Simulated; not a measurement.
# Diffusion barrier of Ga in Cu (Copper)

How high is the barrier in Cu (Copper) when Ga trades places with a neighbouring Cu vacancy? Supercell of 27 sites; relaxed ends, then a climbing-image band.

Computed with an electronic-structure code (DFT PBE, scalar-relativistic, plane waves, PAW, unless a step's input says otherwise).

1 further run of the same task is left out (set aside as unsound or not needed).

## (1) Starting point

It takes space group Fm-3m (No. 225, cubic). The conventional cell has a = 3.630 Å, b = 3.630 Å, c = 3.630 Å, α = 90.00°, β = 90.00°, γ = 90.00°. Cu (site symmetry m-3m) is surrounded by 12 Cu at 2.57 Å.

Coordinates:

```
Cu
1.0
     0.00000    1.81487    1.81487
     1.81487    0.00000    1.81487
     1.81487    1.81487    0.00000
Cu
1
Direct
  0.00000 0.00000 0.00000
```

This cell was relaxed beforehand with the same method: volume 11.96 Å³/atom, gap on the mesh none (metal).

## (2) The defect cell, relaxed

The supercell's rows are 0 0 -3; 0 3 -3; 3 0 -3 in vectors of the relaxed cell. Atom 1 is the Ga that will move.

File input.yaml:

```yaml
crystal:
  lattice:
    - [-5.444622383, -5.444622383, 0.0]
    - [0.0, -5.444622383, 5.444622383]
    - [-5.444622383, 0.0, 5.444622383]
  atoms:
    - { symbol: Ga, position: [0.6666666667, 0.0, 0.0] }
    - { symbol: Cu, position: [0.0, 0.0, 0.0] }
    - { symbol: Cu, position: [0.6666666667, 0.3333333333, 0.0] }
    - { symbol: Cu, position: [0.3333333333, 0.3333333333, 0.0] }
    - { symbol: Cu, position: [0.0, 0.3333333333, 0.0] }
    - { symbol: Cu, position: [0.6666666667, 0.6666666667, 0.0] }
    - { symbol: Cu, position: [0.3333333333, 0.6666666667, 0.0] }
    - { symbol: Cu, position: [0.0, 0.6666666667, 0.0] }
    - { symbol: Cu, position: [0.6666666667, 0.0, 0.3333333333] }
    - { symbol: Cu, position: [0.3333333333, 0.0, 0.3333333333] }
    - { symbol: Cu, position: [0.0, 0.0, 0.3333333333] }
    - { symbol: Cu, position: [0.6666666667, 0.3333333333, 0.3333333333] }
    - { symbol: Cu, position: [0.3333333333, 0.3333333333, 0.3333333333] }
    - { symbol: Cu, position: [0.0, 0.3333333333, 0.3333333333] }
    - { symbol: Cu, position: [0.6666666667, 0.6666666667, 0.3333333333] }
    - { symbol: Cu, position: [0.3333333333, 0.6666666667, 0.3333333333] }
    - { symbol: Cu, position: [1.0, 0.6666666667, 0.3333333333] }
    - { symbol: Cu, position: [0.6666666667, 0.0, 0.6666666667] }
    - { symbol: Cu, position: [0.3333333333, 0.0, 0.6666666667] }
    - { symbol: Cu, position: [0.0, 0.0, 0.6666666667] }
    - { symbol: Cu, position: [0.6666666667, 0.3333333333, 0.6666666667] }
    - { symbol: Cu, position: [0.3333333333, 0.3333333333, 0.6666666667] }
    - { symbol: Cu, position: [1.0, 0.3333333333, 0.6666666667] }
    - { symbol: Cu, position: [0.6666666667, 0.6666666667, 0.6666666667] }
    - { symbol: Cu, position: [0.3333333333, 0.6666666667, 0.6666666667] }
    - { symbol: Cu, position: [0.0, 0.6666666667, 0.6666666667] }
basis:
  ecutwfc: 420
  xc_grid: 2
kpoints:
  mp_grid: { grid: [4, 4, 4], shift: [0.0, 0.0, 0.0] }
hamiltonian:
  xc: pbe
scf:
  occupations: { method: gaussian, width: 0.1 }
output:
  forces: true
  stress: false
  eigenvalues: true
relax:
  adjacent_minimum: "off"
  f_tol: 0.02
  max_steps: 60
```

Run with:

```bash
> dft run input.yaml --threads 4 --pin off --max-ram 10240MiB --backend cpu --events-out ev --progress --plain --runs-dir out
```

Output, cut to the lines that bear on the results:

```text
Warning: RAYON_NUM_THREADS=4 ignored (pool sized by the plan → 4); use --threads N
[...]
Pseudopotentials: kind: paw
Pseudopotential: Ga, paw, valence charge 13, recommended cutoff 420 eV (normal), Ga.paw
Pseudopotential: Cu, paw, valence charge 19, recommended cutoff 420 eV (normal), Cu.paw
Functional definition: PBE
[...]
Crystal: 26 atoms, lattice volume = 322.800 Å³
Basis set: ecut = 420 eV, 6303 PW (Γ), exchange–correlation on 108×108×108 points (8 copies of the dense FFT grid, shifted against one another)
Bands: 293, of which v1, the nominal top of the filled ones, is band 244 counted from 1 (243 counted from 0)
Symmetry: 4 space group operations
Space group: Imm2 (ITA 44), of the structure as read, at distance tolerance 6.9e-5 Å
k-points: 18 of 64 (time reversal used)
[...]
SCF iter   1: F=—  HF=-169411.891039 eV  |F-HF|=—  |Δ(HF+E_count)|=         —  Δρ=2.12e-3  dr2=2.84e-2  ethr=1.77e-3  ⟨swp⟩=4.9  Hψ=16481  notcnv=0  defer=397
[...]
relax step   1: F+E_penalty+E_count = -169411.88847081 eV  Δ(F+E_penalty+E_count) = +0.000e0 eV  max|allowed force component| = 2.904e-1 eV/Å  Δτ_max = 0.0000 Å  (7 SCF iters, dr2 threshold 1.00e-5 eV, accepted)
[...]
relax step   3: F+E_penalty+E_count = -169411.93510593 eV  Δ(F+E_penalty+E_count) = -1.971e-2 eV  max|allowed force component| = 2.490e-2 eV/Å  Δτ_max = 0.0419 Å  (7 SCF iters, dr2 threshold 2.25e-6 eV, accepted)
[...]
relax step   4: F+E_penalty+E_count = -169411.93555805 eV  Δ(F+E_penalty+E_count) = -4.521e-4 eV  max|allowed force component| = 2.246e-3 eV/Å  Δτ_max = 0.0169 Å  (7 SCF iters, accepted)
SCF converged after 7 iterations
Free energy (F): -169411.935558 eV
[...]
E sigma→0 (E₀):  -169411.923520 eV
Entropy (-TS):   -0.024077 eV (-0.926 meV/atom)
Fermi energy:    15.700756 eV
[...]
--- Forces (eV/Å), atoms counted from 1 ---
  atom   1  Ga    -0.00133999    -0.00133999     0.00000000
  atom   2  Cu     0.00022623     0.00022623     0.00000000
  atom   3  Cu     0.00088199    -0.00098716     0.00011501
  atom   4  Cu    -0.00043105     0.00224667     0.00011793
  atom   5  Cu    -0.00104199     0.00029931    -0.00113174
  atom   6  Cu     0.00224667    -0.00043105    -0.00011793
  atom   7  Cu     0.00029931    -0.00104199     0.00113174
  atom   8  Cu    -0.00098716     0.00088199    -0.00011501
[...]
--- Band table (eV; the first three rows and the last of 18) ---
[...]
```

## (3) The log goes on: Ga on a Cu site beside a Cu vacancy, charge +0, atoms relaxed

Output, continued, cut to the lines that bear on the results:

```text
[...]
--- Relaxed structure (4 steps of the walk, 4 accepted, 0 SCFs on fresh bases) ---
  F+E_penalty+E_count = -169411.93555805 eV   max|allowed force component| = 2.246e-3 eV/Å
  atoms:
    - { symbol: Ga, position: [0.6564172396723417, 1.3786107671526766e-20, 1.3786107671526766e-20] }
    - { symbol: Cu, position: [0.004702119871342525, 1.3786107671526766e-20, 1.3786107671526766e-20] }
    - { symbol: Cu, position: [0.6671336133435547, 0.33419264861202935, 8.073728652555068e-5] }
    - { symbol: Cu, position: [0.33079609426126005, 0.3332572116414162, 0.000805435113365921] }
    - { symbol: Cu, position: [0.003558797939764491, 0.3298995579265287, 0.00043841441331965436] }
    - { symbol: Cu, position: [0.6648587410160423, 0.6667427883585837, -0.0008054351133658932] }
    - { symbol: Cu, position: [0.3338967702796128, 0.6701004420734713, -0.00043841441331965436] }
[...]
    - { symbol: Cu, position: [0.33374375740022294, 0.670375650295172, 0.3296243497048279] }
    - { symbol: Cu, position: [1.00068058856111, 0.6673553354944142, 0.33264466450558566] }
    - { symbol: Cu, position: [0.6648587410160423, -0.0008054351133658932, 0.6667427883585837] }
    - { symbol: Cu, position: [0.3338967702796128, -0.00043841441331965436, 0.6701004420734713] }
    - { symbol: Cu, position: [0.001406999242109741, -8.073728652535639e-5, 0.6658073513879705] }
    - { symbol: Cu, position: [0.666048655926216, 0.3339901970389803, 0.6660098029610195] }
    - { symbol: Cu, position: [0.33374375740022294, 0.3296243497048279, 0.670375650295172] }
    - { symbol: Cu, position: [1.00068058856111, 0.33264466450558566, 0.6673553354944142] }
    - { symbol: Cu, position: [0.6663661710529523, 0.6665933018985188, 0.6665933018985188] }
    - { symbol: Cu, position: [0.3334683175786842, 0.6669019952041263, 0.6669019952041263] }
    - { symbol: Cu, position: [0.0013769892152579732, 0.6659428606587248, 0.6659428606587248] }
```

Wall time 3.5 min (4 threads of Intel Xeon Platinum 8259CL at 2.50GHz (Skylake/Cascade Lake), shared host); peak memory 2.8 GiB.

Step by step:

| step | energy from step 1 (eV/cell) | largest force component (eV/Å) |
| --- | --- | --- |
| 1 | 0.0000 | 0.2904 |
| 2 | -0.0269 | 0.1899 |
| 3 | -0.0466 | 0.0249 |
| 4 | -0.0471 | 0.0022 |

Step 1 is the start.

The atom that moved most is Ga1, by 0.08 Å.

## (4) The cell after the jump, relaxed

Ga now sits on the site that was empty.

input.yaml: that of step 2 with these lines changed.

```diff
@@ -6,3 +6,3 @@
   atoms:
-    - { symbol: Ga, position: [0.6666666667, 0.0, 0.0] }
+    - { symbol: Ga, position: [0.3333333333, 0.0, 0.0] }
     - { symbol: Cu, position: [0.0, 0.0, 0.0] }
@@ -45,2 +45,6 @@
   eigenvalues: true
+  write_density: true
+  write_potential: true
+  elf: true
+  volumetric_format: npy
 relax:
```

Run with:

```bash
> dft run input.yaml --threads 4 --pin off --max-ram 10240MiB --backend cpu --events-out ev --progress --plain --runs-dir out
```

Output, cut to the lines that bear on the results:

```text
Warning: RAYON_NUM_THREADS=4 ignored (pool sized by the plan → 4); use --threads N
[...]
Pseudopotentials: kind: paw
Pseudopotential: Ga, paw, valence charge 13, recommended cutoff 420 eV (normal), Ga.paw
Pseudopotential: Cu, paw, valence charge 19, recommended cutoff 420 eV (normal), Cu.paw
Functional definition: PBE
[...]
Crystal: 26 atoms, lattice volume = 322.800 Å³
Basis set: ecut = 420 eV, 6303 PW (Γ), exchange–correlation on 108×108×108 points (8 copies of the dense FFT grid, shifted against one another)
Bands: 293, of which v1, the nominal top of the filled ones, is band 244 counted from 1 (243 counted from 0)
Symmetry: 4 space group operations
Space group: Imm2 (ITA 44), of the structure as read, at distance tolerance 6.9e-5 Å
k-points: 18 of 64 (time reversal used)
[...]
relax step   4: F+E_penalty+E_count = -169411.93555802 eV  Δ(F+E_penalty+E_count) = -4.524e-4 eV  max|allowed force component| = 2.262e-3 eV/Å  Δτ_max = 0.0169 Å  (7 SCF iters, accepted)
SCF converged after 7 iterations
Free energy (F): -169411.935558 eV
[...]
E sigma→0 (E₀):  -169411.923520 eV
Entropy (-TS):   -0.024077 eV (-0.926 meV/atom)
Fermi energy:    15.700756 eV
[...]
--- Forces (eV/Å), atoms counted from 1 ---
  atom   1  Ga     0.00133907     0.00133907     0.00000000
  atom   2  Cu    -0.00021175    -0.00021175     0.00000000
  atom   3  Cu    -0.00030018     0.00104183    -0.00113494
  atom   4  Cu    -0.00226333     0.00043019     0.00011836
  atom   5  Cu     0.00099989    -0.00088558     0.00011831
  atom   6  Cu     0.00043019    -0.00226333    -0.00011836
  atom   7  Cu    -0.00088558     0.00099989    -0.00011831
  atom   8  Cu     0.00104183    -0.00030018     0.00113494
[...]
--- Band table (eV; the first three rows and the last of 18) ---
[...]
```

## (5) More of the same log: Ga after trading places with the vacancy, charge +0, atoms relaxed

The log, continued, cut to the lines that bear on the results:

```text
[...]
--- Relaxed structure (4 steps of the walk, 4 accepted, 0 SCFs on fresh bases) ---
  F+E_penalty+E_count = -169411.93555802 eV   max|allowed force component| = 2.262e-3 eV/Å
  atoms:
    - { symbol: Ga, position: [0.3435831546154495, -1.1488423059605634e-20, -1.1488423059605634e-20] }
    - { symbol: Cu, position: [-0.004701553468189021, -1.1488423059605634e-20, -1.1488423059605634e-20] }
    - { symbol: Cu, position: [0.6661031440213873, 0.32989950112420496, 0.00043849699958187216] }
    - { symbol: Cu, position: [0.33514098607518283, 0.33325755565635545, 0.0008052320841311911] }
    - { symbol: Cu, position: [-0.0014068209636917683, 0.3341924281968796, 8.081014778493767e-5] }
    - { symbol: Cu, position: [0.6692037738156694, 0.6667424443436445, -0.0008052320841311911] }
    - { symbol: Cu, position: [0.33286641738097283, 0.6658075718031203, -8.081014778493767e-5] }
[...]
    - { symbol: Cu, position: [0.33395137518959755, 0.6660099369885609, 0.33399006301143896] }
    - { symbol: Cu, position: [0.9993192445930066, 0.6673553908098206, 0.3326446091901792] }
    - { symbol: Cu, position: [0.6692037738156694, -0.0008052320841311911, 0.6667424443436445] }
    - { symbol: Cu, position: [0.33286641738097283, -8.081014778493767e-5, 0.6658075718031203] }
    - { symbol: Cu, position: [-0.003558857854825903, -0.00043849699958187216, 0.670100498875795] }
    - { symbol: Cu, position: [0.6662564335777712, 0.3296243917901157, 0.6703756082098842] }
    - { symbol: Cu, position: [0.33395137518959755, 0.33399006301143896, 0.6660099369885609] }
    - { symbol: Cu, position: [0.9993192445930066, 0.3326446091901792, 0.6673553908098206] }
    - { symbol: Cu, position: [0.666737039861405, 0.6659429914654698, 0.6659429914654698] }
    - { symbol: Cu, position: [0.332727753252657, 0.6669020063310807, 0.6669020063310807] }
    - { symbol: Cu, position: [0.0004470782322286704, 0.666593301098458, 0.666593301098458] }
```

It took 4.1 min on 4 threads of Intel Xeon Platinum 8259CL at 2.50GHz (Skylake/Cascade Lake), shared host; peak memory 2.9 GiB.

The steps of the relaxation:

| step | energy from step 1 (eV/cell) | largest force component (eV/Å) |
| --- | --- | --- |
| 1 | 0.0000 | 0.2904 |
| 2 | -0.0269 | 0.1899 |
| 3 | -0.0466 | 0.0249 |
| 4 | -0.0471 | 0.0023 |

Step 1 is the start.

Largest move: Ga1, 0.08 Å.

For the maps the cell is shifted so that the defect's site lies at its middle.

Density in a lattice plane of the grid's cell (edges 7.70 and 7.70 Å, at 0.487 of the third edge), which holds Ga and Cu.

Ten even steps from ' ' (0.22 e/Å³) to '@' (57.63 e/Å³):
```
                                                
      ..              ..              ..        
    ..##++          ..##++..        ..##++      
      ==%%--          ==%%--          ==%%--    
        ....            ....            ....    
                                                
                                                
                                                
    ..::..            ..            ..::..      
    ..##%%..          ==**..        ..##%%..    
      ::**--          ..--::          ::++--    
                                                
                                                
                                                
                                                
    ..==::          ..==::          ..==::      
    ..**@@::        ..##@@::        ..**@@::    
        --::          ..--::            --::    
                                                
                                                
```
Columns run along the first of these edges and rows up along the second, over one cell in 24 and 20 even steps from the bottom left corner. Atoms in the plane (fractional): Ga at (0.49, 0.49), Cu at (0.82, 0.49), Cu at (0.15, 0.49), Cu at (0.49, 0.82), Cu at (0.82, 0.82), Cu at (0.15, 0.82), Cu at (0.49, 0.15), Cu at (0.82, 0.15), Cu at (0.15, 0.15).

ELF in the same plane.

Values, 12 rows by 12 columns:
```
0.17 0.23 0.19 0.24 0.17 0.22 0.19 0.24 0.17 0.23 0.19 0.25
0.20 0.37 0.82 0.19 0.20 0.35 0.83 0.20 0.20 0.36 0.82 0.19
0.22 0.17 0.36 0.22 0.23 0.18 0.36 0.23 0.22 0.18 0.36 0.23
0.23 0.22 0.20 0.18 0.32 0.35 0.26 0.18 0.24 0.22 0.20 0.17
0.17 0.23 0.19 0.26 0.29 0.19 0.24 0.36 0.18 0.23 0.20 0.24
0.20 0.37 0.81 0.19 0.30 0.12 0.14 0.24 0.26 0.36 0.83 0.19
0.22 0.17 0.37 0.22 0.24 0.26 0.12 0.19 0.35 0.18 0.35 0.22
0.23 0.22 0.20 0.17 0.23 0.24 0.30 0.29 0.32 0.23 0.20 0.17
0.17 0.23 0.19 0.24 0.17 0.22 0.19 0.26 0.18 0.22 0.19 0.24
0.20 0.37 0.82 0.19 0.20 0.37 0.81 0.19 0.20 0.36 0.82 0.19
0.22 0.17 0.37 0.23 0.22 0.17 0.37 0.23 0.22 0.17 0.37 0.23
0.23 0.22 0.20 0.17 0.23 0.22 0.20 0.17 0.23 0.22 0.20 0.17
```
Columns run along the first of these edges and rows up along the second, over one cell in 12 and 12 even steps from the bottom left corner. Atoms in the plane (fractional): Ga at (0.49, 0.49), Cu at (0.82, 0.49), Cu at (0.15, 0.49), Cu at (0.49, 0.82), Cu at (0.82, 0.82), Cu at (0.15, 0.82), Cu at (0.49, 0.15), Cu at (0.82, 0.15), Cu at (0.15, 0.15).

Both are smooth fields of the valence electrons: close to the nuclei they are not physical.

## (6) Nudged elastic band, a jump of 2.41 Å

The two ends are the relaxed cells above.

File input.yaml:

```yaml
crystal:
  lattice:
    - [-5.444622383, -5.444622383, 0.0]
    - [0.0, -5.444622383, 5.444622383]
    - [-5.444622383, 0.0, 5.444622383]
  atoms:
    - { symbol: Ga, position: [0.6564172397, 0.0, 0.0] }
    - { symbol: Cu, position: [0.0047021199, 0.0, 0.0] }
    - { symbol: Cu, position: [0.6671336133, 0.3341926486, 8.07373e-05] }
    - { symbol: Cu, position: [0.3307960943, 0.3332572116, 0.0008054351] }
    - { symbol: Cu, position: [0.0035587979, 0.3298995579, 0.0004384144] }
    - { symbol: Cu, position: [0.664858741, 0.6667427884, -0.0008054351] }
    - { symbol: Cu, position: [0.3338967703, 0.6701004421, -0.0004384144] }
    - { symbol: Cu, position: [0.0014069992, 0.6658073514, -8.07373e-05] }
    - { symbol: Cu, position: [0.6671336133, 8.07373e-05, 0.3341926486] }
    - { symbol: Cu, position: [0.3307960943, 0.0008054351, 0.3332572116] }
    - { symbol: Cu, position: [0.0035587979, 0.0004384144, 0.3298995579] }
    - { symbol: Cu, position: [0.667272308, 0.3330980048, 0.3330980048] }
    - { symbol: Cu, position: [0.3332627105, 0.3340571393, 0.3340571393] }
    - { symbol: Cu, position: [-0.0004472252, 0.3334066981, 0.3334066981] }
    - { symbol: Cu, position: [0.6660486559, 0.666009803, 0.333990197] }
    - { symbol: Cu, position: [0.3337437574, 0.6703756503, 0.3296243497] }
    - { symbol: Cu, position: [1.0006805886, 0.6673553355, 0.3326446645] }
    - { symbol: Cu, position: [0.664858741, -0.0008054351, 0.6667427884] }
    - { symbol: Cu, position: [0.3338967703, -0.0004384144, 0.6701004421] }
    - { symbol: Cu, position: [0.0014069992, -8.07373e-05, 0.6658073514] }
    - { symbol: Cu, position: [0.6660486559, 0.333990197, 0.666009803] }
    - { symbol: Cu, position: [0.3337437574, 0.3296243497, 0.6703756503] }
    - { symbol: Cu, position: [1.0006805886, 0.3326446645, 0.6673553355] }
    - { symbol: Cu, position: [0.6663661711, 0.6665933019, 0.6665933019] }
    - { symbol: Cu, position: [0.3334683176, 0.6669019952, 0.6669019952] }
    - { symbol: Cu, position: [0.0013769892, 0.6659428607, 0.6659428607] }
basis:
  ecutwfc: 420
  xc_grid: 2
kpoints:
  mp_grid: { grid: [4, 4, 4], shift: [0.0, 0.0, 0.0] }
hamiltonian:
  xc: pbe
scf:
  occupations: { method: gaussian, width: 0.1 }
output:
  forces: true
neb:
  images: 5
  f_tol: 0.05
  max_iterations: 70
  order_check: false
  final_atoms:
    - { symbol: Ga, position: [0.3435831546, 0.0, 0.0] }
    - { symbol: Cu, position: [-0.0047015535, 0.0, 0.0] }
    - { symbol: Cu, position: [0.666103144, 0.3298995011, 0.000438497] }
    - { symbol: Cu, position: [0.3351409861, 0.3332575557, 0.0008052321] }
    - { symbol: Cu, position: [-0.001406821, 0.3341924282, 8.08101e-05] }
    - { symbol: Cu, position: [0.6692037738, 0.6667424443, -0.0008052321] }
    - { symbol: Cu, position: [0.3328664174, 0.6658075718, -8.08101e-05] }
    - { symbol: Cu, position: [-0.0035588579, 0.6701004989, -0.000438497] }
    - { symbol: Cu, position: [0.666103144, 0.000438497, 0.3298995011] }
    - { symbol: Cu, position: [0.3351409861, 0.0008052321, 0.3332575557] }
    - { symbol: Cu, position: [-0.001406821, 8.08101e-05, 0.3341924282] }
    - { symbol: Cu, position: [0.6665317659, 0.3330979937, 0.3330979937] }
    - { symbol: Cu, position: [0.3336336804, 0.3334066989, 0.3334066989] }
    - { symbol: Cu, position: [-0.0013769772, 0.3340570085, 0.3340570085] }
    - { symbol: Cu, position: [0.6662564336, 0.6703756082, 0.3296243918] }
    - { symbol: Cu, position: [0.3339513752, 0.666009937, 0.333990063] }
    - { symbol: Cu, position: [0.9993192446, 0.6673553908, 0.3326446092] }
    - { symbol: Cu, position: [0.6692037738, -0.0008052321, 0.6667424443] }
    - { symbol: Cu, position: [0.3328664174, -8.08101e-05, 0.6658075718] }
    - { symbol: Cu, position: [-0.0035588579, -0.000438497, 0.6701004989] }
    - { symbol: Cu, position: [0.6662564336, 0.3296243918, 0.6703756082] }
    - { symbol: Cu, position: [0.3339513752, 0.333990063, 0.666009937] }
    - { symbol: Cu, position: [0.9993192446, 0.3326446092, 0.6673553908] }
    - { symbol: Cu, position: [0.6667370399, 0.6659429915, 0.6659429915] }
    - { symbol: Cu, position: [0.3327277533, 0.6669020063, 0.6669020063] }
    - { symbol: Cu, position: [0.0004470782, 0.6665933011, 0.6665933011] }
```

Run with:

```bash
> dft run input.yaml --threads 4 --pin off --max-ram 10240MiB --backend cpu --events-out ev --progress --plain --runs-dir out
```

Output, cut to the lines that bear on the results:

```text
Warning: neb: disabling space-group detection — the band's intermediate images generally break the endpoint symmetry, so no spatial operation reduces the k-mesh or symmetrises the density, except that a semilocal band can use its path's symmetry ahead of convergence; time reversal is [...]
Warning: RAYON_NUM_THREADS=4 ignored (pool sized by the plan → 4); use --threads N
[...]
Pseudopotentials: kind: paw
Pseudopotential: Ga, paw, valence charge 13, recommended cutoff 420 eV (normal), Ga.paw
Pseudopotential: Cu, paw, valence charge 19, recommended cutoff 420 eV (normal), Cu.paw
Functional definition: PBE
[...]
NEB image 0
Crystal: 26 atoms, lattice volume = 322.800 Å³
Basis set: ecut = 420 eV, 6303 PW (Γ), exchange–correlation on 108×108×108 points (8 copies of the dense FFT grid, shifted against one another)
Bands: 293, of which v1, the nominal top of the filled ones, is band 244 counted from 1 (243 counted from 0)
Symmetry: 1 space group operations
k-points: 36 of 64 (time reversal used)
[...]
SCF iter   1: F=—  HF=-169411.938255 eV  |F-HF|=—  |Δ(HF+E_count)|=         —  Δρ=2.10e-3  dr2=2.83e-2  ethr=1.77e-3  ⟨swp⟩=4.9  Hψ=33330  notcnv=0  defer=718
[...]
NSCF: frozen V_eff on 36 k-points
NEB image 6
[...]
NSCF: frozen V_eff on 36 k-points
NEB end point (image 0): max|allowed force component| = 2.236e-3 eV/Å (the criterion of neb.relax_end_points is 1.000e-2)
NEB end point (image 6): max|allowed force component| = 2.253e-3 eV/Å (the criterion of neb.relax_end_points is 1.000e-2)
NEB image 1
[...]
NEB image 2
[...]
NEB image 3
SCF iter   1: F=—  HF=-169411.008433 eV  |F-HF|=—  |Δ(HF+E_count)|=         —  Δρ=1.46e-3  dr2=1.30e-2  ethr=1.77e-3  ⟨swp⟩=4.9  Hψ=34114  notcnv=0  defer=751
[...]
```

(Part 1 of 2 ends here.)
